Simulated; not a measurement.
# O on YIn (100), part 3 of 4

Aim: for YIn, cut and relax a (100) slab, then compare the adsorption sites of O.

DFT r2SCAN, scalar-relativistic, plane waves, PAW. Earlier steps stand in the parts before.

## 5. O put at a bridge (In-In) site

input.yaml reads:

```yaml
crystal:
  lattice:
    - [3.7551534845, 0.0, 0.0]
    - [0.0, 3.7551534845, 0.0]
    - [0.0, 0.0, 24.6327302268]
  atoms:
    - { symbol: "Y", position: [0.5, 0.5, 0.3450693415] }
    - { symbol: In, position: [0.0, 0.0, 0.4212921851] }
    - { symbol: "Y", position: [0.5, 0.5, 0.5003756676] }
    - { symbol: In, position: [0.0, 0.0, 0.5695491888] }
    - { symbol: O, position: [0.0, 0.5, 0.6060859426] }
basis:
  ecutwfc: 500
kpoints:
  mp_grid: { grid: [8, 8, 1] }
hamiltonian:
  xc: r2scan
scf:
  occupations: { method: gaussian, width: 0.1 }
output:
  forces: true
  eigenvalues: true
relax:
  adjacent_minimum: "off"
  f_tol: 0.03
  max_steps: 70
  constraints: [{ sites: [0, 1] }]
efield:
  axis: 3
  dipole_correction: true
```

What it wrote:

```text
Warning: RAYON_NUM_THREADS=1 ignored (pool sized by the plan → 1); use --threads N
[... 11 set-up lines as earlier in the session ...]
Crystal: 5 atoms, lattice volume = 347.351 Å³
Basis set: ecut = 500 eV, 8793 PW (Γ), exchange–correlation on 120×120×720 points (64 copies of the dense FFT grid, shifted against one another)
Bands: 33, of which v1, the nominal top of the filled ones, is band 27 counted from 1 (26 counted from 0)
Symmetry: 4 space group operations
Space group: Pmm2 (ITA 25), of the structure as read, at distance tolerance 7.0e-5 Å
k-points: 25 of 64
[... 13 set-up lines as earlier in the session ...]
SCF iter   1: F=—  HF=-19510.913589 eV  |F-HF|=—  |Δ(HF+E_count)|=         —  Δρ=5.30e-3  dr2=9.74e-2  dr2_τ=4.63e-2  ethr=1.77e-3  p=-0.226 e·Å  D=-1.18e-1 V/Å  ΔV_dip=2.90 eV  dr2_dipole=2.34e-3  V_vac-E_F(+/−)=5.92/3.02 eV  ⟨swp⟩=7.9  Hψ=3788  notcnv=0
efield: sawtooth ramp at fractional position 0.9256 (placed from the atoms, in the widest stretch of the axis that holds none; the zero of the levels goes with the place), width 0.1000; the density the first Hamiltonian is built on has a dipole p = -0.226 e·Å; the dipole correction subtracts the counter field D = -1.18e-1 V/Å, which shifts the + side's vacuum level by +2.90 eV against the − side's; the planar-averaged density in the ramp window peaks in size at 1.7e-5 e/Å³
preconditioner: auto → LDOS  [metal: Δε(μ)=0.018 eV  Ē_g=11.059 eV  σ=0.100 eV  W_gap=0.10  n_scr=50 (ndim 8)  ℏωp=12.0 eV  f_vac=0.595  D(μ)=6.65/eV (n_scr^D=42)  β→1.0]
SCF iter   2: F=—  HF=-19510.998052 eV  |F-HF|=—  |Δ(HF+E_count)|=   8.45e-2  Δρ=2.91e-3  dr2=6.62e-2  dr2_τ=1.09e-3  ethr=1.80e-4  p=-0.214 e·Å  D=-1.12e-1 V/Å  ΔV_dip=2.75 eV  dr2_dipole=1.42e-3  V_vac-E_F(+/−)=5.88/3.13 eV  ⟨swp⟩=2.0  Hψ=1788  notcnv=0  defer=13
SCF iter   3: F=—  HF=-19510.990556 eV  |F-HF|=—  |Δ(HF+E_count)|=   7.50e-3  Δρ=1.18e-3  dr2=1.55e-2  dr2_τ=1.84e-4  ethr=1.23e-4  p=-0.216 e·Å  D=-1.13e-1 V/Å  ΔV_dip=2.77 eV  dr2_dipole=1.65e-3  V_vac-E_F(+/−)=5.96/3.19 eV  ⟨swp⟩=2.0  Hψ=1230  notcnv=0  defer=13
SCF iter   4: F=—  HF=-19510.992322 eV  |F-HF|=—  |Δ(HF+E_count)|=   1.77e-3  Δρ=6.31e-4  dr2=3.95e-3  dr2_τ=9.28e-5  ethr=2.88e-5  p=-0.207 e·Å  D=-1.08e-1 V/Å  ΔV_dip=2.66 eV  dr2_dipole=1.37e-3  V_vac-E_F(+/−)=5.96/3.30 eV  ⟨swp⟩=2.1  Hψ=1245  notcnv=0  defer=13
SCF iter   5: F=—  HF=-19510.993254 eV  |F-HF|=—  |Δ(HF+E_count)|=   9.32e-4  Δρ=2.05e-4  dr2=7.98e-4  dr2_τ=2.11e-5  ethr=7.31e-6  p=-0.205 e·Å  D=-1.07e-1 V/Å  ΔV_dip=2.63 eV  dr2_dipole=4.03e-4  V_vac-E_F(+/−)=5.96/3.34 eV  ⟨swp⟩=2.0  Hψ=1160  notcnv=0  defer=13
SCF iter   6: F=—  HF=-19510.993708 eV  |F-HF|=—  |Δ(HF+E_count)|=   4.55e-4  Δρ=1.61e-4  dr2=1.44e-4  dr2_τ=9.53e-6  ethr=1.48e-6  p=-0.199 e·Å  D=-1.04e-1 V/Å  ΔV_dip=2.56 eV  dr2_dipole=8.66e-8  V_vac-E_F(+/−)=5.95/3.39 eV  ⟨swp⟩=2.2  Hψ=1229  notcnv=0  defer=13
SCF iter   7: F=—  HF=-19510.993722 eV  |F-HF|=—  |Δ(HF+E_count)|=   1.34e-5  Δρ=5.73e-5  dr2=2.96e-5  dr2_τ=6.25e-7  ethr=2.67e-7  p=-0.199 e·Å  D=-1.04e-1 V/Å  ΔV_dip=2.56 eV  dr2_dipole=1.89e-6  V_vac-E_F(+/−)=5.96/3.40 eV  ⟨swp⟩=2.2  Hψ=1312  notcnv=0  defer=13
SCF iter   8: F=-19510.993765 eV  HF=-19510.993757 eV  |F-HF|=8.57e-6  |Δ(HF+E_count)|=   3.47e-5  Δρ=2.80e-5  dr2=9.41e-6  dr2_τ=1.48e-7  ethr=4.17e-8  p=-0.198 e·Å  D=-1.03e-1 V/Å  ΔV_dip=2.54 eV  dr2_dipole=2.02e-7  V_vac-E_F(+/−)=5.96/3.42 eV  ⟨swp⟩=10.5  Hψ=3998  notcnv=0
SCF 1 converged in 8 iterations: F = -19510.993765 eV  dr2 = 9.41e-6
relax step   1: F+E_penalty+E_count = -19510.99376510 eV  Δ(F+E_penalty+E_count) = +0.000e0 eV  max|allowed force component| = 1.196e0 eV/Å  Δτ_max = 0.0000 Å  (8 SCF iters, dr2 threshold 2.25e-5 eV, accepted)
[... 2 set-up lines as earlier in the session ...]
iter 1 solved again at ethr=4.50e-4 eV; its pass at ethr=3.10e-3 eV (dr2=2.43e-1 eV) is discarded
SCF iter   1: F=—  HF=-19510.915459 eV  |F-HF|=—  |Δ(HF+E_count)|=         —  Δρ=7.92e-3  dr2=2.50e-1  dr2_τ=1.67e0  ethr=4.50e-4  p=-0.198 e·Å  D=-1.03e-1 V/Å  ΔV_dip=2.54 eV  dr2_dipole=2.02e-2  V_vac-E_F(+/−)=5.96/3.42 eV  ⟨swp⟩=2.0  Hψ=3431  notcnv=0  defer=12
efield: sawtooth ramp at fractional position 0.9256 (handed on by an earlier solve), width 0.1000; the density the first Hamiltonian is built on has a dipole p = -0.198 e·Å; the dipole correction subtracts the counter field D = -1.03e-1 V/Å, which shifts the + side's vacuum level by +2.54 eV against the − side's; the planar-averaged density in the ramp window peaks in size at 1.6e-6 e/Å³
preconditioner: auto → LDOS  [metal: Δε(μ)=0.006 eV  Ē_g=11.025 eV  σ=0.100 eV  W_gap=0.04  n_scr=50 (ndim 8)  ℏωp=12.0 eV  f_vac=0.598  D(μ)=5.93/eV (n_scr^D=32)  β→1.0]
SCF iter   2: F=—  HF=-19511.196396 eV  |F-HF|=—  |Δ(HF+E_count)|=   2.81e-1  Δρ=5.39e-3  dr2=2.33e-1  dr2_τ=7.50e-3  ethr=4.50e-4  p=-0.074 e·Å  D=-3.86e-2 V/Å  ΔV_dip=0.95 eV  dr2_dipole=4.00e-2  V_vac-E_F(+/−)=4.38/3.43 eV  ⟨swp⟩=3.2  Hψ=1732  notcnv=0  defer=12
SCF iter   3: F=—  HF=-19511.135432 eV  |F-HF|=—  |Δ(HF+E_count)|=   6.10e-2  Δρ=8.51e-4  dr2=6.55e-3  dr2_τ=2.79e-4  ethr=4.32e-4  p=-0.134 e·Å  D=-6.99e-2 V/Å  ΔV_dip=1.72 eV  dr2_dipole=2.15e-3  V_vac-E_F(+/−)=5.15/3.43 eV  ⟨swp⟩=2.1  Hψ=1521  notcnv=0  defer=14
SCF iter   4: F=—  HF=-19511.135234 eV  |F-HF|=—  |Δ(HF+E_count)|=   1.99e-4  Δρ=3.62e-4  dr2=1.39e-3  dr2_τ=7.65e-5  ethr=1.21e-5  p=-0.139 e·Å  D=-7.23e-2 V/Å  ΔV_dip=1.78 eV  dr2_dipole=3.53e-4  V_vac-E_F(+/−)=5.21/3.43 eV  ⟨swp⟩=2.0  Hψ=1307  notcnv=0  defer=17
SCF iter   5: F=—  HF=-19511.135231 eV  |F-HF|=—  |Δ(HF+E_count)|=   2.25e-6  Δρ=1.16e-4  dr2=6.93e-5  dr2_τ=2.02e-6  ethr=1.66e-7  p=-0.142 e·Å  D=-7.40e-2 V/Å  ΔV_dip=1.82 eV  dr2_dipole=3.17e-6  V_vac-E_F(+/−)=5.26/3.43 eV  ⟨swp⟩=10.4  Hψ=4678  notcnv=0
SCF iter   6: F=-19511.135203 eV  HF=-19511.135243 eV  |F-HF|=3.97e-5  |Δ(HF+E_count)|=   1.14e-5  Δρ=6.78e-5  dr2=4.10e-5  dr2_τ=1.38e-6  ethr=1.28e-7  p=-0.141 e·Å  D=-7.34e-2 V/Å  ΔV_dip=1.81 eV  dr2_dipole=9.06e-6  V_vac-E_F(+/−)=5.24/3.43 eV  ⟨swp⟩=8.2  Hψ=3540  notcnv=0
SCF 2 converged in 6 iterations: F = -19511.135203 eV  dr2 = 4.10e-5
relax step   2: F+E_penalty+E_count = -19511.13520315 eV  Δ(F+E_penalty+E_count) = -1.414e-1 eV  max|allowed force component| = 4.465e-1 eV/Å  Δτ_max = 0.1904 Å  (6 SCF iters, dr2 threshold 8.95e-5 eV, accepted)
iter 1 solved again at ethr=5.34e-4 eV; its pass at ethr=3.10e-3 eV (dr2=2.88e-1 eV) is discarded
SCF iter   1: F=—  HF=-19510.891164 eV  |F-HF|=—  |Δ(HF+E_count)|=         —  Δρ=8.06e-3  dr2=2.95e-1  dr2_τ=1.77e0  ethr=5.34e-4  p=-0.141 e·Å  D=-7.34e-2 V/Å  ΔV_dip=1.81 eV  dr2_dipole=1.75e-3  V_vac-E_F(+/−)=5.27/3.46 eV  ⟨swp⟩=1.9  Hψ=3451  notcnv=0  defer=7
efield: sawtooth ramp at fractional position 0.9256 (handed on by an earlier solve), width 0.1000; the density the first Hamiltonian is built on has a dipole p = -0.141 e·Å; the dipole correction subtracts the counter field D = -7.34e-2 V/Å, which shifts the + side's vacuum level by +1.81 eV against the − side's; the planar-averaged density in the ramp window peaks in size at 1.8e-6 e/Å³
preconditioner: auto → LDOS  [metal: Δε(μ)=0.018 eV  Ē_g=11.137 eV  σ=0.100 eV  W_gap=0.10  n_scr=50 (ndim 8)  ℏωp=12.0 eV  f_vac=0.605  D(μ)=5.24/eV (n_scr^D=12)  β→1.0]
SCF iter   2: F=—  HF=-19511.243302 eV  |F-HF|=—  |Δ(HF+E_count)|=   3.52e-1  Δρ=6.05e-3  dr2=2.57e-1  dr2_τ=1.00e-2  ethr=5.34e-4  p=-0.044 e·Å  D=-2.28e-2 V/Å  ΔV_dip=0.56 eV  dr2_dipole=2.92e-2  V_vac-E_F(+/−)=4.01/3.45 eV  ⟨swp⟩=3.2  Hψ=1699  notcnv=0  defer=8
SCF iter   3: F=—  HF=-19511.171204 eV  |F-HF|=—  |Δ(HF+E_count)|=   7.21e-2  Δρ=9.45e-4  dr2=5.20e-3  dr2_τ=3.01e-4  ethr=4.76e-4  p=-0.099 e·Å  D=-5.18e-2 V/Å  ΔV_dip=1.28 eV  dr2_dipole=2.01e-3  V_vac-E_F(+/−)=4.72/3.45 eV  ⟨swp⟩=2.2  Hψ=1509  notcnv=0  defer=12
SCF iter   4: F=—  HF=-19511.171260 eV  |F-HF|=—  |Δ(HF+E_count)|=   5.56e-5  Δρ=3.25e-4  dr2=7.79e-4  dr2_τ=5.96e-5  ethr=9.63e-6  p=-0.107 e·Å  D=-5.57e-2 V/Å  ΔV_dip=1.37 eV  dr2_dipole=2.29e-4  V_vac-E_F(+/−)=4.81/3.44 eV  ⟨swp⟩=2.0  Hψ=1299  notcnv=0  defer=16
SCF iter   5: F=—  HF=-19511.171297 eV  |F-HF|=—  |Δ(HF+E_count)|=   3.69e-5  Δρ=1.06e-4  dr2=1.17e-4  dr2_τ=3.17e-6  ethr=1.44e-6  p=-0.109 e·Å  D=-5.70e-2 V/Å  ΔV_dip=1.40 eV  dr2_dipole=3.94e-6  V_vac-E_F(+/−)=4.83/3.43 eV  ⟨swp⟩=2.0  Hψ=1291  notcnv=0  defer=16
SCF iter   6: F=—  HF=-19511.171313 eV  |F-HF|=—  |Δ(HF+E_count)|=   1.61e-5  Δρ=6.25e-5  dr2=3.99e-5  dr2_τ=1.11e-6  ethr=2.17e-7  p=-0.109 e·Å  D=-5.67e-2 V/Å  ΔV_dip=1.40 eV  dr2_dipole=1.91e-5  V_vac-E_F(+/−)=4.82/3.42 eV  ⟨swp⟩=2.0  Hψ=1268  notcnv=0  defer=16
SCF iter   7: F=-19511.171311 eV  HF=-19511.171314 eV  |F-HF|=3.03e-6  |Δ(HF+E_count)|=   7.43e-7  Δρ=1.82e-5  dr2=4.62e-6  dr2_τ=8.31e-8  ethr=2.31e-8  p=-0.109 e·Å  D=-5.69e-2 V/Å  ΔV_dip=1.40 eV  dr2_dipole=2.59e-6  V_vac-E_F(+/−)=4.82/3.42 eV  ⟨swp⟩=9.1  Hψ=3908  notcnv=0
SCF 3 converged in 7 iterations: F = -19511.171311 eV  dr2 = 4.62e-6
relax step   3: F+E_penalty+E_count = -19511.17131076 eV  Δ(F+E_penalty+E_count) = -3.611e-2 eV  max|allowed force component| = 9.868e-2 eV/Å  Δτ_max = 0.1930 Å  (7 SCF iters, dr2 threshold 1.25e-5 eV, accepted)
SCF iter   1: F=—  HF=-19510.946033 eV  |F-HF|=—  |Δ(HF+E_count)|=         —  Δρ=4.83e-3  dr2=1.19e-1  dr2_τ=7.45e-1  ethr=2.27e-3  p=-0.109 e·Å  D=-5.69e-2 V/Å  ΔV_dip=1.40 eV  dr2_dipole=3.61e-6  V_vac-E_F(+/−)=4.85/3.45 eV  ⟨swp⟩=4.2  Hψ=2310  notcnv=0  defer=11
efield: sawtooth ramp at fractional position 0.9256 (handed on by an earlier solve), width 0.1000; the density the first Hamiltonian is built on has a dipole p = -0.109 e·Å; the dipole correction subtracts the counter field D = -5.69e-2 V/Å, which shifts the + side's vacuum level by +1.40 eV against the − side's; the planar-averaged density in the ramp window peaks in size at 1.5e-6 e/Å³
preconditioner: auto → LDOS  [metal: Δε(μ)=0.053 eV  Ē_g=11.213 eV  σ=0.100 eV  W_gap=0.28  n_scr=50 (ndim 8)  ℏωp=12.0 eV  f_vac=0.609  D(μ)=4.71/eV (n_scr^D=12)  β→1.0]
SCF iter   2: F=—  HF=-19511.197757 eV  |F-HF|=—  |Δ(HF+E_count)|=   2.52e-1  Δρ=3.52e-3  dr2=8.60e-2  dr2_τ=3.50e-3  ethr=2.20e-4  p=-0.065 e·Å  D=-3.40e-2 V/Å  ΔV_dip=0.84 eV  dr2_dipole=5.80e-3  V_vac-E_F(+/−)=4.26/3.43 eV  ⟨swp⟩=2.9  Hψ=1762  notcnv=0  defer=16
SCF iter   3: F=—  HF=-19511.174535 eV  |F-HF|=—  |Δ(HF+E_count)|=   2.32e-2  Δρ=6.81e-4  dr2=1.83e-3  dr2_τ=1.56e-4  ethr=1.59e-4  p=-0.095 e·Å  D=-4.95e-2 V/Å  ΔV_dip=1.22 eV  dr2_dipole=3.26e-4  V_vac-E_F(+/−)=4.64/3.42 eV  ⟨swp⟩=2.0  Hψ=1371  notcnv=0  defer=16
SCF iter   4: F=—  HF=-19511.174690 eV  |F-HF|=—  |Δ(HF+E_count)|=   1.56e-4  Δρ=1.94e-4  dr2=2.56e-4  dr2_τ=1.51e-5  ethr=3.38e-6  p=-0.100 e·Å  D=-5.20e-2 V/Å  ΔV_dip=1.28 eV  dr2_dipole=5.57e-6  V_vac-E_F(+/−)=4.69/3.41 eV  ⟨swp⟩=2.0  Hψ=1272  notcnv=0  defer=16
SCF iter   5: F=—  HF=-19511.174726 eV  |F-HF|=—  |Δ(HF+E_count)|=   3.55e-5  Δρ=7.90e-5  dr2=7.06e-5  dr2_τ=1.73e-6  ethr=4.74e-7  p=-0.101 e·Å  D=-5.24e-2 V/Å  ΔV_dip=1.29 eV  dr2_dipole=3.26e-6  V_vac-E_F(+/−)=4.70/3.40 eV  ⟨swp⟩=2.0  Hψ=1273  notcnv=0  defer=16
SCF iter   6: F=—  HF=-19511.174884 eV  |F-HF|=—  |Δ(HF+E_count)|=   1.58e-4  Δρ=2.57e-5  dr2=9.59e-6  dr2_τ=1.03e-7  ethr=1.31e-7  p=-0.101 e·Å  D=-5.24e-2 V/Å  ΔV_dip=1.29 eV  dr2_dipole=4.87e-6  V_vac-E_F(+/−)=4.69/3.40 eV  ⟨swp⟩=2.0  Hψ=1266  notcnv=0  defer=16
SCF iter   7: F=—  HF=-19511.174887 eV  |F-HF|=—  |Δ(HF+E_count)|=   2.19e-6  Δρ=1.88e-5  dr2=1.83e-6  dr2_τ=1.06e-7  ethr=1.78e-8  p=-0.101 e·Å  D=-5.26e-2 V/Å  ΔV_dip=1.30 eV  dr2_dipole=1.69e-7  V_vac-E_F(+/−)=4.69/3.39 eV  ⟨swp⟩=2.0  Hψ=1267  notcnv=0  defer=16
SCF iter   8: F=—  HF=-19511.174887 eV  |F-HF|=—  |Δ(HF+E_count)|=   4.48e-7  Δρ=6.79e-6  dr2=5.55e-7  dr2_τ=1.82e-8  ethr=3.39e-9  p=-0.101 e·Å  D=-5.28e-2 V/Å  ΔV_dip=1.30 eV  dr2_dipole=2.32e-7  V_vac-E_F(+/−)=4.69/3.39 eV  ⟨swp⟩=2.0  Hψ=1292  notcnv=0  defer=16
SCF iter   9: F=-19511.174887 eV  HF=-19511.174887 eV  |F-HF|=1.58e-8  |Δ(HF+E_count)|=   2.51e-7  Δρ=2.61e-6  dr2=4.52e-8  dr2_τ=9.05e-10  ethr=1.85e-10  p=-0.101 e·Å  D=-5.28e-2 V/Å  ΔV_dip=1.30 eV  dr2_dipole=4.51e-10  V_vac-E_F(+/−)=4.69/3.39 eV  ⟨swp⟩=8.6  Hψ=4255  notcnv=0
SCF 4 converged in 9 iterations: F = -19511.174887 eV  dr2 = 4.52e-8
relax step   4: F+E_penalty+E_count = -19511.17488724 eV  Δ(F+E_penalty+E_count) = -3.576e-3 eV  max|allowed force component| = 2.036e-2 eV/Å  Δτ_max = 0.1094 Å  (9 SCF iters, accepted)
iter 1 solved again at ethr=8.46e-11 eV; its pass at ethr=3.10e-3 eV (dr2=4.57e-8 eV) is discarded
SCF iter   1: F=—  HF=-19511.174887 eV  |F-HF|=—  |Δ(HF+E_count)|=         —  Δρ=2.61e-6  dr2=4.52e-8  dr2_τ=9.05e-10  ethr=8.46e-11  p=-0.101 e·Å  D=-5.28e-2 V/Å  ΔV_dip=1.30 eV  dr2_dipole=4.52e-10  V_vac-E_F(+/−)=4.69/3.39 eV  ⟨swp⟩=1.0  Hψ=3592  notcnv=0
efield: sawtooth ramp at fractional position 0.9256 (kept from the solve that this one continues, or follows in the run), width 0.1000; the density the first Hamiltonian is built on has a dipole p = -0.101 e·Å; the dipole correction subtracts the counter field D = -5.28e-2 V/Å, which shifts the + side's vacuum level by +1.30 eV against the − side's; the planar-averaged density in the ramp window peaks in size at 1.5e-6 e/Å³
preconditioner: auto → LDOS  [metal: Δε(μ)=0.015 eV  Ē_g=11.241 eV  σ=0.100 eV  W_gap=0.08  n_scr=50 (ndim 8)  ℏωp=12.0 eV  f_vac=0.608  D(μ)=4.74/eV (n_scr^D=12)  β→1.0]
SCF iter   2: F=-19511.174887 eV  HF=-19511.174887 eV  |F-HF|=2.76e-9  |Δ(HF+E_count)|=   2.84e-8  Δρ=1.72e-6  dr2=1.52e-8  dr2_τ=2.98e-10  ethr=8.36e-11  p=-0.101 e·Å  D=-5.28e-2 V/Å  ΔV_dip=1.30 eV  dr2_dipole=2.15e-9  V_vac-E_F(+/−)=4.69/3.39 eV  ⟨swp⟩=4.7  Hψ=2777  notcnv=0
SCF 5 converged in 2 iterations: F = -19511.174887 eV  dr2 = 1.52e-8
SCF converged after 2 iterations
Free energy (F): -19511.174887 eV
Harris-Foulkes:  -19511.174887 eV  (|F-HF|=2.76e-9)
Internal energy: -19511.151175 eV  (E = F + TS)
E sigma→0 (E₀):  -19511.163031 eV
Entropy (-TS):   -0.023712 eV (-4.742 meV/atom)
Fermi energy:    0.949630 eV
Dipole field:    D = -0.052895 V/Å  (p = -0.101537 e·Å, saw-weighted, corrected)
Work function:   Φ+ = 4.6904 eV   Φ− = 3.3874 eV
Levels:          The Fermi level and band energies are counted from a zero that moves with the ramp; work functions are not
--- Per-component energies (eV) ---
  E_band       = -818.312048
  E_kinetic    = 1272.046072
  E_local      = -41128.286466  (includes V_loc(G=0)·N_el)
  E_nonlocal   = 882.242554
  E_hartree    = 19816.771495
  E_xc         = -810.899303
  E_vxc        = -763.584995  (∫ρ·V_xc dr)
  E_paw        = -14211.502821  (= ΣΔE_a)
  E_vpaw       = -760.745497  (= ΣTr[D̂ρ^β])
  E_aug_tail   = 0.001008  (compensation charges beyond the density's cutoff)
  E_vtau       = 46.620951  (kinetic-family band-sum trace: ∫τ·v_τ [+ j·A + Jᵃ·Aᵃ] dr)
  E_efield     = 0.002685  (sawtooth field / dipole correction)
  E_vefield    = -0.134413  (∫n·V_field dr)
  E_ewald      = 14666.882357
  E_core_change = 1.591244  (= ΣΔE_core)
  E_smearing   = -0.023712  (= −TS)
  E_closure    = 0.000000  (closes the sum)
  Σ components = -19511.174887   (vs F -19511.174887, Δ=0.00e0)
--- Forces (eV/Å), atoms counted from 1 ---
  atom   1  Y      0.00000000     0.00000000     0.33326705
  atom   2  In     0.00000000     0.00000000    -0.36490858
  atom   3  Y      0.00000000     0.00000000     0.02029882
  atom   4  In     0.00000000     0.00000000     0.00849199
  atom   5  O      0.00000000     0.00000000     0.00279038
  max |Σ_I F_I| component: 6.03e-5 eV/Å
--- Band table (eV; the first three rows and the last of 25) ---
  k-point 0: bands = ["-44.4207", "-43.7164", "-23.8385", "-23.5840", "-23.5595", "-23.1408", "-23.0729", "-22.9326", "-19.7159", "-14.4101", "-14.2623", "-14.1866", "-14.1483", "-14.1076", "-14.0108", "-14.0104", "-14.0100", "-14.0086", "-13.4231", "-7.0501", "-4.9231", "-4.1674", "-3.0023", "-2.2634", "-1.2952", "0.4764", "0.6766", "0.9890", "1.4145", "2.1597", "2.2373", "3.9341", "4.1199"]
  k-point 1: bands = ["-44.4188", "-43.7144", "-23.8352", "-23.6140", "-23.5569", "-23.1347", "-23.0701", "-22.9673", "-19.6387", "-14.4486", "-14.2607", "-14.1964", "-14.1542", "-14.0930", "-14.0189", "-14.0151", "-14.0106", "-14.0035", "-13.4570", "-6.8758", "-5.1340", "-4.2904", "-2.9114", "-2.1298", "-0.9211", "0.4544", "0.7403", "0.9782", "1.3756", "2.2263", "2.3009", "3.3534", "3.7423"]
  k-point 2: bands = ["-44.4143", "-43.7094", "-23.8271", "-23.6858", "-23.5507", "-23.1203", "-23.0633", "-23.0498", "-19.4414", "-14.5187", "-14.2569", "-14.2172", "-14.1714", "-14.0667", "-14.0401", "-14.0299", "-14.0118", "-13.9777", "-13.5847", "-6.4928", "-5.7301", "-3.9753", "-2.6801", "-1.8196", "-0.6170", "-0.2679", "1.0630", "1.1232", "1.4160", "2.2814", "2.6098", "3.0770", "3.1229"]
  k-point 24: bands = ["-44.3954", "-43.6890", "-23.7962", "-23.7601", "-23.7358", "-23.2894", "-23.1312", "-23.0563", "-19.1051", "-14.4935", "-14.2828", "-14.2080", "-14.1635", "-14.1000", "-14.0565", "-14.0546", "-13.9222", "-13.8887", "-13.8870", "-6.3474", "-3.6615", "-3.1962", "-2.8991", "-1.6198", "-1.4364", "-1.3953", "-0.4161", "1.5061", "1.9841", "2.4256", "2.4536", "3.8145", "4.0435"]
--- Relaxed structure (4 steps of the walk, 4 accepted, 0 SCFs on fresh bases) ---
  F+E_penalty+E_count = -19511.17488724 eV   max|allowed force component| = 2.036e-2 eV/Å
  atoms:
    - { symbol: Y, position: [0.5, 0.5, 0.3450693415] }
    - { symbol: In, position: [0.0, 0.0, 0.42129218509999994] }
    - { symbol: Y, position: [0.5, 0.5, 0.5009412214025822] }
    - { symbol: In, position: [0.0, 0.0, 0.5595783747387958] }
    - { symbol: O, position: [0.0, 0.5, 0.5860794966732624] }
```

It took 4.4 min on 1 thread of an Arm CPU, shared host; peak memory 1.2 GiB.

Step by step:

| step | energy from step 1 (eV/cell) | largest force component (eV/Å) |
| --- | --- | --- |
| 1 | 0.0000 | 1.1964 |
| 2 | -0.1414 | 0.4465 |
| 3 | -0.1775 | 0.0987 |
| 4 | -0.1811 | 0.0204 |

Step 1 is the start.

From the log: work function 4.69 eV (top face), 3.39 eV (bottom face); dipole along +c -0.102 e·Å per cell.

Plane-averaged electrostatic potential energy of an electron across the slab, counted from the Fermi level:

(z (Å), V (eV)): (2.74, 3.39), (3.01, 3.39), (3.56, 3.38), (3.83, 3.38), (4.11, 3.38), (4.65, 3.35), (4.93, 3.33), (5.20, 3.29), (5.47, 3.23), (6.02, 2.96), (6.30, 2.69), (6.57, 2.28), (7.12, 0.75), (7.39, -0.63), (7.66, -3.06), (8.21, -9.59), (8.48, -10.69), (8.76, -9.78), (9.31, -4.25), (9.58, -3.71), (9.85, -5.33), (10.13, -6.73), (10.67, -6.47), (10.95, -4.82), (11.22, -3.13), (11.77, -6.66), (12.04, -9.56), (12.32, -10.99), (12.86, -9.32), (13.14, -8.35), (13.41, -8.23), (13.68, -8.24), (14.23, -8.54), (14.51, -5.74), (14.78, -1.41), (15.33, 3.81), (15.60, 4.34), (15.87, 4.55), (16.42, 4.66), (16.70, 4.68), (16.97, 4.69), (17.52, 4.69), (17.79, 4.69), (18.06, 4.69), (18.34, 4.69), (18.89, 4.69), (19.16, 4.69), (19.43, 4.69), (19.98, 4.69), (20.25, 4.69)

(Part 3 of 4 ends here.)
